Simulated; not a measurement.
# NH2 on WC(001): molecular dynamics

Aim: see how the atoms of the slab or sheet move when hot. The start is relaxed first. Runs: 300 steps of 0.75 fs under a Langevin thermostat at 1200 K; 300 steps of 0.5 fs under a Nosé-Hoover thermostat at 1800 K. The slab cell is 2×2, and the adsorbate is set down on it by hand.

Program: an electronic-structure code. Level of theory: DFT PBE, plane waves, PAW, scalar-relativistic, no spin polarisation. These are calculated values, not measurements.

### 1 The starting structure

The cell holds 19 atoms (C8H2NW8): a = 5.803 Å, b = 5.803 Å, c = 17.258 Å, α = 90.00°, β = 90.00°, γ = 120.00°.

The coordinates stand in the first input below.

### 2 Relaxing the start

input.yaml reads:

```yaml
accuracy: low
crystal:
  lattice:
    - [5.80316, 0.0, 0.0]
    - [-2.90158, 5.025684, 0.0]
    - [0.0, 0.0, 17.258005]
  atoms:
    - { symbol: W, position: [0.0, 0.0, 0.0579441] }
    - { symbol: C, position: [0.3333333, 0.1666667, 0.1401862] }
    - { symbol: W, position: [0.0, 0.0, 0.2224284] }
    - { symbol: C, position: [0.3333333, 0.1666667, 0.3046705] }
    - { symbol: W, position: [0.0, 0.5, 0.0579441] }
    - { symbol: C, position: [0.3333333, 0.6666667, 0.1401862] }
    - { symbol: W, position: [0.0, 0.5, 0.2224284] }
    - { symbol: C, position: [0.3333333, 0.6666667, 0.3046705] }
    - { symbol: W, position: [0.5, 0.0, 0.0579441] }
    - { symbol: C, position: [0.8333333, 0.1666667, 0.1401862] }
    - { symbol: W, position: [0.5, 0.0, 0.2224284] }
    - { symbol: C, position: [0.8333333, 0.1666667, 0.3046705] }
    - { symbol: W, position: [0.5, 0.5, 0.0579441] }
    - { symbol: C, position: [0.8333333, 0.6666667, 0.1401862] }
    - { symbol: W, position: [0.5, 0.5, 0.2224284] }
    - { symbol: C, position: [0.8333333, 0.6666667, 0.3046705] }
    - { symbol: "N", position: [-0.009025, 0.0034018, 0.3597174] }
    - { symbol: H, position: [-0.1522874, -0.0081363, 0.3944839] }
    - { symbol: H, position: [0.1342374, 0.0149399, 0.3944839] }
basis:
  ecutwfc: 420.0
kpoints:
  mp_grid: { grid: [2, 2, 1] }
hamiltonian:
  xc: pbe
  pseudopotentials: { kind: paw, paw: { folder: soft_1 } }
scf:
  occupations: { method: fermi_dirac, width: 0.1 }
  lower_state_search: "off"
relax:
  f_tol: 0.08
  max_steps: 25
  adjacent_minimum: "off"
  constraints: [{ sites: [0, 4, 8, 12] }]
```

Started as:

```sh
$ dft run input.yaml --threads 2 --pin off --max-ram 5120MiB --backend cpu --events-out ev --progress --plain --runs-dir out
```

Output (excerpt; [...] marks lines left out):

```text
Warning: RAYON_NUM_THREADS=2 ignored (pool sized by the plan → 2); use --threads N
[...]
Pseudopotentials: kind: paw
Pseudopotential: W, paw, valence charge 14, recommended cutoff 420 eV (normal), <dir>
Pseudopotential: C, paw, valence charge 4, recommended cutoff 420 eV (normal), <dir>
Pseudopotential: N, paw, valence charge 5, recommended cutoff 420 eV (normal), <dir>
Pseudopotential: H, paw, valence charge 1, recommended cutoff 420 eV (normal), <dir>
Functional definition: PBE
[...]
Crystal: 19 atoms, lattice volume = 503.327 Å³
Basis set: ecut = 420 eV, 9873 PW (Γ), exchange–correlation on 80×80×240 points (8 copies of the dense FFT grid, shifted against one another)
[...]
relax step   1: F+E_penalty+E_count = -85492.26697737 eV  Δ(F+E_penalty+E_count) = +0.000e0 eV  max|allowed force component| = 4.672e0 eV/Å  Δτ_max = 0.0000 Å  (9 SCF iters, dr2 threshold 1.00e-4 eV, accepted)
[...]
relax step   4: F+E_penalty+E_count = -85497.65966092 eV  Δ(F+E_penalty+E_count) = -9.915e-1 eV  max|allowed force component| = 1.250e0 eV/Å  Δτ_max = 0.1949 Å  (6 SCF iters, dr2 threshold 1.00e-4 eV, accepted)
[...]
relax step   5: F+E_penalty+E_count = -85498.06050494 eV  Δ(F+E_penalty+E_count) = -4.008e-1 eV  max|allowed force component| = 2.808e0 eV/Å  Δτ_max = 0.1994 Å  (6 SCF iters, dr2 threshold 1.00e-4 eV, accepted)
[...]
SCF iter   3: F=—  HF=-85498.255978 eV  |F-HF|=—  |Δ(HF+E_count)|=   2.80e-2  Δρ=9.32e-4  dr2=6.45e-3  ethr=5.32e-5  ⟨swp⟩=2.8  Hψ=720  notcnv=0  defer=8
```

### 3 The log goes on: start relaxed

Output, continued:

```text
SCF iter   4: F=—  HF=-85498.254598 eV  |F-HF|=—  |Δ(HF+E_count)|=   1.38e-3  Δρ=2.48e-4  dr2=5.88e-4  ethr=4.27e-6  ⟨swp⟩=3.0  Hψ=743  notcnv=0  defer=8
SCF iter   5: F=—  HF=-85498.254492 eV  |F-HF|=—  |Δ(HF+E_count)|=   1.06e-4  Δρ=5.54e-5  dr2=3.30e-5  ethr=3.90e-7  ⟨swp⟩=2.5  Hψ=687  notcnv=0  defer=8
SCF iter   6: F=-85498.254496 eV  HF=-85498.254497 eV  |F-HF|=7.95e-7  |Δ(HF+E_count)|=   5.27e-6  Δρ=2.12e-5  dr2=4.46e-6  ethr=2.18e-8  ⟨swp⟩=4.0  Hψ=1132  notcnv=0
SCF 6 converged in 6 iterations: F = -85498.254496 eV  dr2 = 4.46e-6
relax step   6: F+E_penalty+E_count = -85498.25449612 eV  Δ(F+E_penalty+E_count) = -1.940e-1 eV  max|allowed force component| = 1.403e0 eV/Å  Δτ_max = 0.2000 Å  (6 SCF iters, dr2 threshold 1.00e-4 eV, accepted)
SCF iter   1: F=—  HF=-85498.390039 eV  |F-HF|=—  |Δ(HF+E_count)|=         —  Δρ=1.08e-2  dr2=3.51e-1  ethr=1.85e-3  ⟨swp⟩=4.0  Hψ=1151  notcnv=0  defer=6
preconditioner: auto → LDOS  [metal: Δε(μ)=0.149 eV  Ē_g=7.902 eV  σ=0.100 eV  W_gap=0.35  n_scr=96 (ndim 8)  ℏωp=15.4 eV  f_vac=0.540  D(μ)=7.83/eV (n_scr^D=50)  β→1.0]
SCF iter   2: F=—  HF=-85498.363250 eV  |F-HF|=—  |Δ(HF+E_count)|=   2.68e-2  Δρ=3.75e-3  dr2=6.84e-2  ethr=2.33e-4  ⟨swp⟩=3.0  Hψ=739  notcnv=0  defer=8
SCF iter   3: F=—  HF=-85498.344165 eV  |F-HF|=—  |Δ(HF+E_count)|=   1.91e-2  Δρ=1.04e-3  dr2=8.69e-3  ethr=4.53e-5  ⟨swp⟩=2.8  Hψ=739  notcnv=0  defer=8
SCF iter   4: F=—  HF=-85498.342289 eV  |F-HF|=—  |Δ(HF+E_count)|=   1.88e-3  Δρ=3.13e-4  dr2=8.32e-4  ethr=5.75e-6  ⟨swp⟩=2.8  Hψ=740  notcnv=0  defer=8
SCF iter   5: F=—  HF=-85498.342105 eV  |F-HF|=—  |Δ(HF+E_count)|=   1.83e-4  Δρ=1.05e-4  dr2=1.01e-4  ethr=5.51e-7  ⟨swp⟩=3.2  Hψ=735  notcnv=0  defer=8
SCF iter   6: F=-85498.342108 eV  HF=-85498.342115 eV  |F-HF|=6.81e-6  |Δ(HF+E_count)|=   9.77e-6  Δρ=4.63e-5  dr2=1.91e-5  ethr=6.62e-8  ⟨swp⟩=3.0  Hψ=1330  notcnv=0
SCF 7 converged in 6 iterations: F = -85498.342108 eV  dr2 = 1.91e-5
relax step   7: F+E_penalty+E_count = -85498.34210840 eV  Δ(F+E_penalty+E_count) = -8.761e-2 eV  max|allowed force component| = 5.624e-1 eV/Å  Δτ_max = 0.1901 Å  (6 SCF iters, dr2 threshold 1.00e-4 eV, accepted)
SCF iter   1: F=—  HF=-85498.359401 eV  |F-HF|=—  |Δ(HF+E_count)|=         —  Δρ=1.53e-3  dr2=8.60e-3  ethr=6.31e-5  ⟨swp⟩=3.0  Hψ=750  notcnv=0  defer=8
preconditioner: auto → LDOS  [metal: Δε(μ)=0.135 eV  Ē_g=7.888 eV  σ=0.100 eV  W_gap=0.32  n_scr=96 (ndim 8)  ℏωp=15.4 eV  f_vac=0.540  D(μ)=7.79/eV (n_scr^D=50)  β→1.0]
SCF iter   2: F=—  HF=-85498.359354 eV  |F-HF|=—  |Δ(HF+E_count)|=   4.71e-5  Δρ=8.16e-4  dr2=6.25e-3  ethr=5.70e-6  ⟨swp⟩=3.0  Hψ=831  notcnv=0  defer=8
SCF iter   3: F=—  HF=-85498.358065 eV  |F-HF|=—  |Δ(HF+E_count)|=   1.29e-3  Δρ=1.91e-4  dr2=4.65e-4  ethr=4.14e-6  ⟨swp⟩=2.0  Hψ=565  notcnv=0  defer=8
SCF iter   4: F=-85498.357995 eV  HF=-85498.358000 eV  |F-HF|=5.74e-6  |Δ(HF+E_count)|=   6.41e-5  Δρ=4.59e-5  dr2=1.58e-5  ethr=3.36e-8  ⟨swp⟩=4.0  Hψ=1610  notcnv=0
SCF 8 converged in 4 iterations: F = -85498.357995 eV  dr2 = 1.58e-5
relax step   8: F+E_penalty+E_count = -85498.35799467 eV  Δ(F+E_penalty+E_count) = -1.589e-2 eV  max|allowed force component| = 4.095e-1 eV/Å  Δτ_max = 0.0394 Å  (4 SCF iters, dr2 threshold 5.08e-5 eV, accepted)
SCF iter   1: F=—  HF=-85498.364986 eV  |F-HF|=—  |Δ(HF+E_count)|=         —  Δρ=1.73e-3  dr2=1.15e-2  ethr=4.91e-5  ⟨swp⟩=3.0  Hψ=850  notcnv=0  defer=8
preconditioner: auto → LDOS  [metal: Δε(μ)=0.145 eV  Ē_g=7.893 eV  σ=0.100 eV  W_gap=0.34  n_scr=96 (ndim 8)  ℏωp=15.4 eV  f_vac=0.540  D(μ)=7.87/eV (n_scr^D=50)  β→1.0]
SCF iter   2: F=—  HF=-85498.363850 eV  |F-HF|=—  |Δ(HF+E_count)|=   1.14e-3  Δρ=6.33e-4  dr2=1.79e-3  ethr=7.61e-6  ⟨swp⟩=2.8  Hψ=636  notcnv=0  defer=8
SCF iter   3: F=—  HF=-85498.363752 eV  |F-HF|=—  |Δ(HF+E_count)|=   9.84e-5  Δρ=1.87e-4  dr2=3.28e-4  ethr=1.18e-6  ⟨swp⟩=3.0  Hψ=588  notcnv=0  defer=8
SCF iter   4: F=—  HF=-85498.363724 eV  |F-HF|=—  |Δ(HF+E_count)|=   2.82e-5  Δρ=6.19e-5  dr2=3.32e-5  ethr=2.17e-7  ⟨swp⟩=2.0  Hψ=553  notcnv=0  defer=8
SCF iter   5: F=-85498.363727 eV  HF=-85498.363722 eV  |F-HF|=5.22e-6  |Δ(HF+E_count)|=   1.49e-6  Δρ=1.80e-5  dr2=1.95e-6  ethr=1.78e-8  ⟨swp⟩=5.0  Hψ=1321  notcnv=0
SCF 9 converged in 5 iterations: F = -85498.363727 eV  dr2 = 1.95e-6
relax step   9: F+E_penalty+E_count = -85498.36372731 eV  Δ(F+E_penalty+E_count) = -5.733e-3 eV  max|allowed force component| = 1.872e-1 eV/Å  Δτ_max = 0.0415 Å  (5 SCF iters, dr2 threshold 2.69e-5 eV, accepted)
SCF iter   1: F=—  HF=-85498.366675 eV  |F-HF|=—  |Δ(HF+E_count)|=         —  Δρ=1.82e-3  dr2=6.35e-3  ethr=9.67e-5  ⟨swp⟩=3.0  Hψ=866  notcnv=0  defer=9
preconditioner: auto → LDOS  [metal: Δε(μ)=0.142 eV  Ē_g=7.889 eV  σ=0.100 eV  W_gap=0.34  n_scr=96 (ndim 8)  ℏωp=15.4 eV  f_vac=0.540  D(μ)=7.82/eV (n_scr^D=50)  β→1.0]
SCF iter   2: F=—  HF=-85498.366951 eV  |F-HF|=—  |Δ(HF+E_count)|=   2.76e-4  Δρ=3.40e-4  dr2=7.15e-4  ethr=4.21e-6  ⟨swp⟩=3.0  Hψ=637  notcnv=0  defer=9
SCF iter   3: F=—  HF=-85498.366780 eV  |F-HF|=—  |Δ(HF+E_count)|=   1.71e-4  Δρ=1.04e-4  dr2=9.06e-5  ethr=4.74e-7  ⟨swp⟩=3.0  Hψ=584  notcnv=0  defer=9
SCF iter   4: F=-85498.366761 eV  HF=-85498.366764 eV  |F-HF|=3.30e-6  |Δ(HF+E_count)|=   1.59e-5  Δρ=2.57e-5  dr2=5.80e-6  ethr=4.85e-9  ⟨swp⟩=3.8  Hψ=1672  notcnv=0
SCF 10 converged in 4 iterations: F = -85498.366761 eV  dr2 = 5.80e-6
relax step  10: F+E_penalty+E_count = -85498.36676100 eV  Δ(F+E_penalty+E_count) = -3.034e-3 eV  max|allowed force component| = 6.179e-2 eV/Å  Δτ_max = 0.0405 Å  (4 SCF iters, dr2 threshold 7.33e-6 eV, accepted)
iter 1 solved again at ethr=3.85e-9 eV; its pass at ethr=3.10e-3 eV (dr2=5.82e-6 eV) is discarded
SCF iter   1: F=—  HF=-85498.366736 eV  |F-HF|=—  |Δ(HF+E_count)|=         —  Δρ=2.57e-5  dr2=5.82e-6  ethr=3.85e-9  ⟨swp⟩=1.5  Hψ=915  notcnv=0  defer=9
preconditioner: auto → LDOS  [metal: Δε(μ)=0.142 eV  Ē_g=7.889 eV  σ=0.100 eV  W_gap=0.34  n_scr=96 (ndim 8)  ℏωp=15.4 eV  f_vac=0.540  D(μ)=7.81/eV (n_scr^D=50)  β→1.0]
SCF iter   2: F=—  HF=-85498.366766 eV  |F-HF|=—  |Δ(HF+E_count)|=   2.96e-5  Δρ=2.43e-5  dr2=8.02e-6  ethr=3.85e-9  ⟨swp⟩=2.0  Hψ=648  notcnv=0  defer=9
SCF iter   3: F=—  HF=-85498.366765 eV  |F-HF|=—  |Δ(HF+E_count)|=   1.31e-6  Δρ=4.80e-6  dr2=3.10e-7  ethr=3.85e-9  ⟨swp⟩=2.0  Hψ=643  notcnv=0  defer=9
SCF iter   4: F=-85498.366764 eV  HF=-85498.366765 eV  |F-HF|=2.38e-8  |Δ(HF+E_count)|=   1.87e-8  Δρ=1.89e-6  dr2=3.66e-8  ethr=6.62e-11  ⟨swp⟩=5.8  Hψ=1425  notcnv=0
SCF 11 converged in 4 iterations: F = -85498.366764 eV  dr2 = 3.66e-8
relax step  11: F+E_penalty+E_count = -85498.36676450 eV  Δ(F+E_penalty+E_count) = -3.497e-6 eV  max|allowed force component| = 6.166e-2 eV/Å  Δτ_max = 0.0000 Å  (4 SCF iters, accepted)
SCF converged after 4 iterations
Free energy (F): -85498.366764 eV
Harris-Foulkes:  -85498.366765 eV  (|F-HF|=2.38e-8)
Internal energy: -85498.130654 eV  (E = F + TS)
E sigma→0 (E₀):  -85498.248709 eV
Entropy (-TS):   -0.236110 eV (-12.427 meV/atom)
Fermi energy:    4.350126 eV
--- Per-component energies (eV) ---
  E_band       = -2844.378423
  E_kinetic    = 4214.129611
  E_local      = -94205.795102  (includes V_loc(G=0)·N_el)
  E_nonlocal   = 25.515911
  E_hartree    = 45452.657437
  E_xc         = -2588.540367
  E_vxc        = -2404.112021  (∫ρ·V_xc dr)
  E_paw        = -69549.414019  (= ΣΔE_a)
  E_vpaw       = -1379.431734  (= ΣTr[D̂ρ^β])
  E_aug_tail   = 0.000211  (compensation charges beyond the density's cutoff)
  E_ewald      = 31153.315664
  E_smearing   = -0.236110  (= −TS)
  E_closure    = 0.000000  (closes the sum)
  Σ components = -85498.366764   (vs F -85498.366764, Δ=0.00e0)
--- Forces (eV/Å), atoms counted from 1 ---
  atom   1  W     -0.00976733    -0.09061982     0.32224759
  atom   2  C      0.00460316    -0.00383131    -0.00755614
  atom   3  W     -0.03225771    -0.01860705     0.00682964
  atom   4  C      0.01975479     0.02536515    -0.01657689
  atom   5  W     -0.18274886     0.06384961    -0.13081797
  atom   6  C      0.00175997    -0.00914142    -0.01037539
  atom   7  W      0.00127109    -0.00357923    -0.00762239
  atom   8  C     -0.01225990     0.00655295     0.01127250
  atom   9  W      0.00273800    -0.05147555    -0.00215560
  atom  10  C      0.00757865    -0.00423662    -0.00970817
  atom  11  W      0.03033170    -0.02159835     0.00660876
  atom  12  C     -0.00466460    -0.00126571    -0.00324326
  atom  13  W      0.18463408     0.06904389    -0.14176398
  atom  14  C      0.00398092    -0.00227987    -0.00615402
  atom  15  W     -0.00417371     0.03150431     0.01468443
  atom  16  C      0.02200235     0.01448512    -0.00201300
  atom  17  N     -0.05750411     0.05756769     0.05417498
  atom  18  H     -0.00388084    -0.01556909    -0.01600174
  atom  19  H      0.02859143    -0.04615362    -0.06166481
  max |Σ_I F_I| component: 1.65e-4 eV/Å
--- Relaxed structure (11 steps of the walk, 11 accepted, 0 SCFs on fresh bases) ---
  F+E_penalty+E_count = -85498.36676450 eV   max|allowed force component| = 6.166e-2 eV/Å
  atoms:
    - { symbol: W, position: [0.0, 0.0, 0.0579441] }
    - { symbol: C, position: [0.33045494553057886, 0.1654713661678319, 0.13390605245222018] }
    - { symbol: W, position: [0.0038897201500523804, 0.007215428843570602, 0.22530393995862866] }
    - { symbol: C, position: [0.34756856557368104, 0.1835232987459817, 0.28888947929547953] }
    - { symbol: W, position: [0.0, 0.5, 0.0579441] }
    - { symbol: C, position: [0.3327796053499923, 0.6655122708197279, 0.13350858208661792] }
    - { symbol: W, position: [0.006937725918697402, 0.5048435366005675, 0.2223775413351804] }
    - { symbol: C, position: [0.3360203927431963, 0.6708288124647538, 0.2904412070312802] }
    - { symbol: W, position: [0.5, 0.0, 0.0579441] }
    - { symbol: C, position: [0.8349193645380935, 0.1655699055924701, 0.1339207433735924] }
    - { symbol: W, position: [0.500941916306881, 0.0019943516153851032, 0.22536460971569475] }
    - { symbol: C, position: [0.8361237027874746, 0.18397607188416593, 0.28874770717223147] }
    - { symbol: W, position: [0.5, 0.5, 0.0579441] }
    - { symbol: C, position: [0.8341039857611727, 0.6681411431876726, 0.13524233636165134] }
    - { symbol: W, position: [0.49809298598734786, 0.5043310454485588, 0.2222878860626382] }
    - { symbol: C, position: [0.8223307974202096, 0.6443793538131461, 0.2971715873108271] }
    - { symbol: N, position: [-0.09825903250162865, -0.19380802943540743, 0.35827141239311294] }
    - { symbol: H, position: [-0.21942909198292693, -0.12940390752304257, 0.3813378104883385] }
    - { symbol: H, position: [0.08616029548379342, -0.12564677633723326, 0.38259083023413026] }
```

It took 54 s on 2 threads of Arm Neoverse V1, shared host; peak memory 0.93 GiB.

Relaxation path:

| step | energy from step 1 (eV/cell) | largest force component (eV/Å) |
| --- | --- | --- |
| 1 | 0.0000 | 4.6722 |
| 2 | -3.0141 | 2.9700 |
| 3 | -4.4012 | 3.3663 |
| 4 | -5.3927 | 1.2499 |
| 5 | -5.7935 | 2.8081 |
| 6 | -5.9875 | 1.4033 |
| 7 | -6.0751 | 0.5624 |
| 8 | -6.0910 | 0.4095 |
| 9 | -6.0967 | 0.1872 |
| 10 | -6.0998 | 0.0618 |
| 11 | -6.0998 | 0.0617 |

Step 1 is the start. Step 11 solves the same geometry again. 4 atoms are held fixed.

The atom that moved most is N17, by 0.99 Å.

### 4 Run 1

300 steps of 0.75 fs under a Langevin thermostat at 1200 K, from the relaxed start.

input.yaml reads:

```yaml
accuracy: low
crystal:
  lattice:
    - [5.80316, 0.0, 0.0]
    - [-2.90158, 5.025684, 0.0]
    - [0.0, 0.0, 17.258005]
  atoms:
    - { symbol: W, position: [0.0, 0.0, 0.0579441] }
    - { symbol: C, position: [0.33045495, 0.16547137, 0.13390605] }
    - { symbol: W, position: [0.00388972, 0.00721543, 0.22530394] }
    - { symbol: C, position: [0.34756857, 0.1835233, 0.28888948] }
    - { symbol: W, position: [0.0, 0.5, 0.0579441] }
    - { symbol: C, position: [0.33277961, 0.66551227, 0.13350858] }
    - { symbol: W, position: [0.00693773, 0.50484354, 0.22237754] }
    - { symbol: C, position: [0.33602039, 0.67082881, 0.29044121] }
    - { symbol: W, position: [0.5, 0.0, 0.0579441] }
    - { symbol: C, position: [0.83491936, 0.16556991, 0.13392074] }
    - { symbol: W, position: [0.50094192, 0.00199435, 0.22536461] }
    - { symbol: C, position: [0.8361237, 0.18397607, 0.28874771] }
    - { symbol: W, position: [0.5, 0.5, 0.0579441] }
    - { symbol: C, position: [0.83410399, 0.66814114, 0.13524234] }
    - { symbol: W, position: [0.49809299, 0.50433105, 0.22228789] }
    - { symbol: C, position: [0.8223308, 0.64437935, 0.29717159] }
    - { symbol: "N", position: [-0.09825903, -0.19380803, 0.35827141] }
    - { symbol: H, position: [-0.21942909, -0.12940391, 0.38133781] }
    - { symbol: H, position: [0.0861603, -0.12564678, 0.38259083] }
basis:
  ecutwfc: 420.0
kpoints:
  mp_grid: { grid: [2, 2, 1] }
hamiltonian:
  xc: pbe
  pseudopotentials: { kind: paw, paw: { folder: soft_1 } }
scf:
  occupations: { method: fermi_dirac, width: 0.1 }
  lower_state_search: "off"
md:
  timestep: 0.75
  n_steps: 300
  ensemble: nvt_langevin
  temperature: 1200.0
  initial_velocities: maxwell_boltzmann
  seed: 835854
  friction: 0.02
  constraints: [{ sites: [0, 4, 8, 12] }]
```

Started as:

```sh
$ dft run input.yaml --threads 2 --pin off --max-ram 5120MiB --backend cpu --events-out ev --progress --plain --runs-dir out
```

Output (excerpt; [...] marks lines left out):

```text
Warning: md: disabling space-group detection — thermal motion breaks the input geometry's symmetry, so no spatial operation reduces the k-mesh or symmetrises the density; time reversal is kept, so that k and −k are solved as one point where they differ and the mesh holds both, and exact [...]
Warning: RAYON_NUM_THREADS=2 ignored (pool sized by the plan → 2); use --threads N
[...]
Pseudopotentials: kind: paw
Pseudopotential: W, paw, valence charge 14, recommended cutoff 420 eV (normal), <dir>
Pseudopotential: C, paw, valence charge 4, recommended cutoff 420 eV (normal), <dir>
[...]
md step    11: t =     8.25 fs  T =  1002.5 K  F+E_penalty+E_count = -85497.64597574 eV  E_kin = 1.943781 eV  (6 SCF iters)
[...]
md step    22: t =    16.50 fs  T =   899.0 K  F+E_penalty+E_count = -85496.68838025 eV  E_kin = 1.743007 eV  (6 SCF iters)
[...]
md step    33: t =    24.75 fs  T =   787.5 K  F+E_penalty+E_count = -85496.60668929 eV  E_kin = 1.526955 eV  (6 SCF iters)
[...]
md step    44: t =    33.00 fs  T =   605.9 K  F+E_penalty+E_count = -85496.53865782 eV  E_kin = 1.174785 eV  (6 SCF iters)
md step    45: t =    33.75 fs  T =   568.7 K  F+E_penalty+E_count = -85496.55657142 eV  E_kin = 1.102675 eV  (6 SCF iters)
```

### 5 More of the same log: dynamics from the start

Output, continued (excerpt; [...] marks lines left out):

```text
md step    46: t =    34.50 fs  T =   567.9 K  F+E_penalty+E_count = -85496.56576198 eV  E_kin = 1.101022 eV  (6 SCF iters)
[...]
md step    69: t =    51.75 fs  T =  1498.7 K  F+E_penalty+E_count = -85497.12967298 eV  E_kin = 2.905871 eV  (6 SCF iters)
[...]
md step    92: t =    69.00 fs  T =  1421.9 K  F+E_penalty+E_count = -85496.62919615 eV  E_kin = 2.756839 eV  (5 SCF iters)
[...]
  atom   3  W      2.47576488    -0.68312971    -1.67368123
  atom   4  C      0.67939197    -0.04990589    -0.58701651
  atom   5  W     -0.30272262     0.21755892     1.19204226
  atom   6  C     -0.49593907     1.32680942     0.76743840
  atom   7  W     -1.23027384    -0.51331007    -2.65085616
  atom   8  C     -0.45990831    -0.91139608    -0.00645296
[...]
--- MD trajectory: 300 steps, t = 0.0 → 225.0 fs ---
  final state: T = 1052.2 K   F+E_penalty+E_count = -85496.25615841 eV   E_kin = 2.040038 eV
```

Wall time 24 min (2 threads of Arm Neoverse V1, shared host); peak memory 1 GiB.

(Continued in part 2 of 3.)
